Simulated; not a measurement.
ScZn: convergence with scf exx energy threshold

Crystal: ScZn.

```
CELL_PARAMETERS angstrom
3.35000 0.00000 0.00000
0.00000 3.35000 0.00000
0.00000 0.00000 3.35000
ATOMIC_POSITIONS crystal
Zn 0.50000 0.50000 0.50000
Sc 0.00000 0.00000 0.00000
```

| Property | Result |
| --- | --- |
| Program | unnamed code |
| Task | convergence study |
| Functional | HSE06 |
| Potentials or basis | JTH PAW |
| Cutoff | 1350 eV (not typed: the program's choice for these potentials) |
| k mesh | 4 × 4 × 4 |
| Occupations | fermi-dirac, width 0.05 eV |
| Spin | no spin polarisation |

These are the settings of the first run; the series varies scf exx energy threshold, with any setting tied to it.

Hardware: 2 threads of Intel(R) Xeon(R) Processor @ 2.50GHz (Skylake/Cascade Lake), with other jobs on the host.

```csv
scf exx energy threshold,"energy less the tightest run, at zero smearing (meV/atom)",SCF cycles,CPU time (s),peak memory (GiB)
0.01,0.00,20,210,2.8
0.001,0.00,20,220,2.9
0.0001,0.00,20,220,2.9
1e-05,0.00,19,200,2.9
1e-06,0.00,22,230,2.9
1e-07,0.00,24,220,2.9
```

Against the tightest run, the energy stays within 1 meV/atom from 0.01 on. The tightest run that finished is the yardstick and may itself not be fully converged.

Caveat, for the tightest run too: the k mesh is coarse (spacing up to 0.47 Å⁻¹), so the values aren't converged, least of all with exact exchange.
